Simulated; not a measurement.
**The first electron to leave Am⁹⁺**

Aim: remove one electron from each of the outer sub-shells of Am⁹⁺ ([Rn]) in turn, let the ion relax, and find the cheapest removal. The parent's configuration is the lowest that an earlier search found at this level.

Program: a radial shooting solver on a logarithmic mesh, Libxc functionals. Level of theory: scalar-relativistic Kohn-Sham, LDA (Slater exchange, Perdew-Wang correlation), spin-polarised, spherical densities, finite nucleus; open shells are filled with parallel spins first. These are calculated values, not measurements, unless marked.

5 further runs of the same task are left out: 1 that didn't finish, 4 set aside as unsound or not needed.

### 1 Starting point

* element: americium (Z = 95)
* charge: +9
* electrons: 86
* configuration: [Rn]
* nuclear rms radius: 5.9048 fm

The outer shells:

Am⁹⁺
```
[Xe] core
4f [↑↓][↑↓][↑↓][↑↓][↑↓][↑↓][↑↓]
5d [↑↓][↑↓][↑↓][↑↓][↑↓]
6s [↑↓]
6p [↑↓][↑↓][↑↓]
```

In the logs a row gives level, spin channel, occupation and eigenvalue; Etot, Ekin, Encl (electron-nucleus), Eh (Hartree) and Exc are energies, all in hartree; err is the last residual, it the number of iterations.

### 2 The parent, Am⁹⁺

From an earlier run at this level the parent has E = -30331.993644 hartree and these outer levels (eV):

| level | occupation | energy (eV) |
| --- | --- | --- |
| 4p | 6 | -1342.5 |
| 4d | 10 | -976.26 |
| 4f | 14 | -594.60 |
| 5s | 2 | -502.36 |
| 5p | 6 | -380.81 |
| 5d | 10 | -256.10 |
| 6s | 2 | -177.71 |
| 6p | 6 | -140.65 |

### 3 Remove 6p: [Hg] 6p5

Input:

```text
Z 95
configuration [Hg] 6p5
relativity scalar-relativistic
functional lda,pw
spin polarised
nucleus finite rms 5.9048 fm
c 137.035999084
```

The program printed:

```text
1s      1   1.0000       -4611.23966433
2s      1   1.0000        -878.17455713
2p      1   3.0000        -723.12220959
3s      1   1.0000        -228.79500002
3p      1   3.0000        -186.06730296
3d      1   5.0000        -150.62557416
4s      1   1.0000         -64.00097819
4p      1   3.0000         -50.03999668
4d      1   5.0000         -36.57965563
4f      1   7.0000         -22.55363517
5s      1   1.0000         -19.14752618
5p      1   3.0000         -14.67489316
5d      1   5.0000         -10.08343697
6s      1   1.0000          -7.15236293
6p      1   3.0000          -5.75860217
1s      2   1.0000       -4611.23677155
2s      2   1.0000        -878.17291154
2p      2   3.0000        -723.11998605
3s      2   1.0000        -228.79315136
3p      2   3.0000        -186.06531335
3d      2   5.0000        -150.62369273
4s      2   1.0000         -63.99825568
4p      2   3.0000         -50.03708699
4d      2   5.0000         -36.57655457
4f      2   7.0000         -22.55052184
5s      2   1.0000         -19.14113604
5p      2   3.0000         -14.66779935
5d      2   5.0000         -10.07351139
6s      2   1.0000          -7.12185669
6p      2   2.0000          -5.72532836
Etot -30326.55097577581
Ekin 36104.2543692693
Encl -76658.29799973755
Eh 10706.063662323195
Exc -478.57100763075005
err 2.332710851513634e-09
it 15
```

E − E(parent) = 148.10 eV.

### 4 Remove 6s: [Xe] 4f14 5d10 6s1 6p6

Input: that of step 3 with these lines changed.

```diff
@@ -1,3 +1,3 @@
 Z 95
-configuration [Hg] 6p5
+configuration [Xe] 4f14 5d10 6s1 6p6
 relativity scalar-relativistic
```

The program printed:

```text
1s      1   1.0000       -4611.31552912
2s      1   1.0000        -878.24925029
2p      1   3.0000        -723.19590803
3s      1   1.0000        -228.87068304
3p      1   3.0000        -186.14278525
3d      1   5.0000        -150.70110369
4s      1   1.0000         -64.07613334
4p      1   3.0000         -50.11493281
4d      1   5.0000         -36.65447403
4f      1   7.0000         -22.62852693
5s      1   1.0000         -19.21779330
5p      1   3.0000         -14.74362060
5d      1   5.0000         -10.14919676
6s      1   1.0000          -7.19473616
6p      1   3.0000          -5.79046899
1s      2   1.0000       -4611.31087535
2s      2   1.0000        -878.24673553
2p      2   3.0000        -723.19355895
3s      2   1.0000        -228.86819526
3p      2   3.0000        -186.14031032
3d      2   5.0000        -150.69872186
4s      2   1.0000         -64.07255713
4p      2   3.0000         -50.11101400
4d      2   5.0000         -36.65024775
4f      2   7.0000         -22.62432344
5s      2   1.0000         -19.20955006
5p      2   3.0000         -14.73318347
5d      2   5.0000         -10.13370691
6s      2   0.0000          -7.16065278
6p      2   3.0000          -5.76002916
Etot -30325.15256528849
Ekin 36101.827002717335
Encl -76648.66232733082
Eh 10700.136038116594
Exc -478.45327879159413
err 2.298397207214083e-09
it 15
```

E − E(parent) = 186.16 eV.

### 5 Remove 5d: [Xe] 4f14 5d9 6s2 6p6

Input:

```text
Z 95
configuration [Xe] 4f14 5d9 6s2 6p6
relativity scalar-relativistic
functional lda,pw
spin polarised
nucleus finite rms 5.9048 fm
c 137.035999084
```

The program printed:

```text
1s      1   1.0000       -4611.63150080
2s      1   1.0000        -878.59161678
2p      1   3.0000        -723.53807621
3s      1   1.0000        -229.19102619
3p      1   3.0000        -186.46247131
3d      1   5.0000        -151.02621507
4s      1   1.0000         -64.37604482
4p      1   3.0000         -50.41157784
4d      1   5.0000         -36.95059245
4f      1   7.0000         -22.92445477
5s      1   1.0000         -19.47189612
5p      1   3.0000         -14.97632337
5d      1   5.0000         -10.35019410
6s      1   1.0000          -7.27025136
6p      1   3.0000          -5.84267234
1s      2   1.0000       -4611.63104054
2s      2   1.0000        -878.58276379
2p      2   3.0000        -723.53018449
3s      2   1.0000        -229.18598247
3p      2   3.0000        -186.45718788
3d      2   5.0000        -151.01901841
4s      2   1.0000         -64.36723442
4p      2   3.0000         -50.40279017
4d      2   5.0000         -36.94048576
4f      2   7.0000         -22.91393691
5s      2   1.0000         -19.43729876
5p      2   3.0000         -14.93848317
5d      2   4.0000         -10.31294733
6s      2   1.0000          -7.25486740
6p      2   3.0000          -5.83271234
Etot -30322.140983803503
Ekin 36100.38627688626
Encl -76621.9196142921
Eh 10677.360120301295
Exc -477.96776669895945
err 2.6445461228668757e-09
it 15
```

E − E(parent) = 268.10 eV.

### 6 Remove 5p: [Kr] 4d10 4f14 5s2 5p5 5d10 6s2 6p6

Input:

```text
Z 95
configuration [Kr] 4d10 4f14 5s2 5p5 5d10 6s2 6p6
relativity scalar-relativistic
functional lda,pw
spin polarised
nucleus finite rms 5.9048 fm
c 137.035999084
```

The program printed:

```text
1s      1   1.0000       -4611.80436181
2s      1   1.0000        -878.69864342
2p      1   3.0000        -723.64933400
3s      1   1.0000        -229.29422407
3p      1   3.0000        -186.56613664
3d      1   5.0000        -151.12505725
4s      1   1.0000         -64.47578465
4p      1   3.0000         -50.51074615
4d      1   5.0000         -37.04782585
4f      1   7.0000         -23.02154723
5s      1   1.0000         -19.54015355
5p      1   3.0000         -15.03260640
5d      1   5.0000         -10.39307427
6s      1   1.0000          -7.28161636
6p      1   3.0000          -5.85110493
1s      2   1.0000       -4611.79273481
2s      2   1.0000        -878.69158962
2p      2   3.0000        -723.64002063
3s      2   1.0000        -229.28653820
3p      2   3.0000        -186.55788559
3d      2   5.0000        -151.11713351
4s      2   1.0000         -64.46391911
4p      2   3.0000         -50.49804819
4d      2   5.0000         -37.03392057
4f      2   7.0000         -23.00711555
5s      2   1.0000         -19.49671832
5p      2   2.0000         -14.98954630
5d      2   5.0000         -10.35509443
6s      2   1.0000          -7.27108505
6p      2   3.0000          -5.84380248
Etot -30317.51999226051
Ekin 36094.58509256938
Encl -76604.63164131159
Eh 10670.31561320187
Exc -477.7890567201769
err 2.4783621179811595e-09
it 15
```

E − E(parent) = 393.85 eV.

### 7 All runs together

| case | final configuration | Δ-SCF (eV) | −ε of the level emptied (eV) |
| --- | --- | --- | --- |
| remove 6p | [Hg] 6p5 | 148.10 | 140.65 |
| remove 6s | [Xe] 4f14 5d10 6s1 6p6 | 186.16 | 177.71 |
| remove 5d | [Xe] 4f14 5d9 6s2 6p6 | 268.10 | 256.10 |
| remove 5p | [Kr] 4d10 4f14 5s2 5p5 5d10 6s2 6p6 | 393.85 | 380.81 |

**Reading.** The 6p electron leaves first, at 148.10 eV; the next cheapest, 6s, costs 186.16 eV. 6p is also the highest occupied level of the parent. NIST lists 141 eV (theoretical); its ground configuration differs from the one found lowest here for the parent and the ion. Open shells are spherical and high-spin; term and fine-structure splittings are not resolved. Spin-orbit splitting is averaged out at the scalar-relativistic level.

Cost: 5 timed runs behind this needed 0.22 to 0.24 s of wall time each (median 0.23 s), on one thread (processor not recorded).
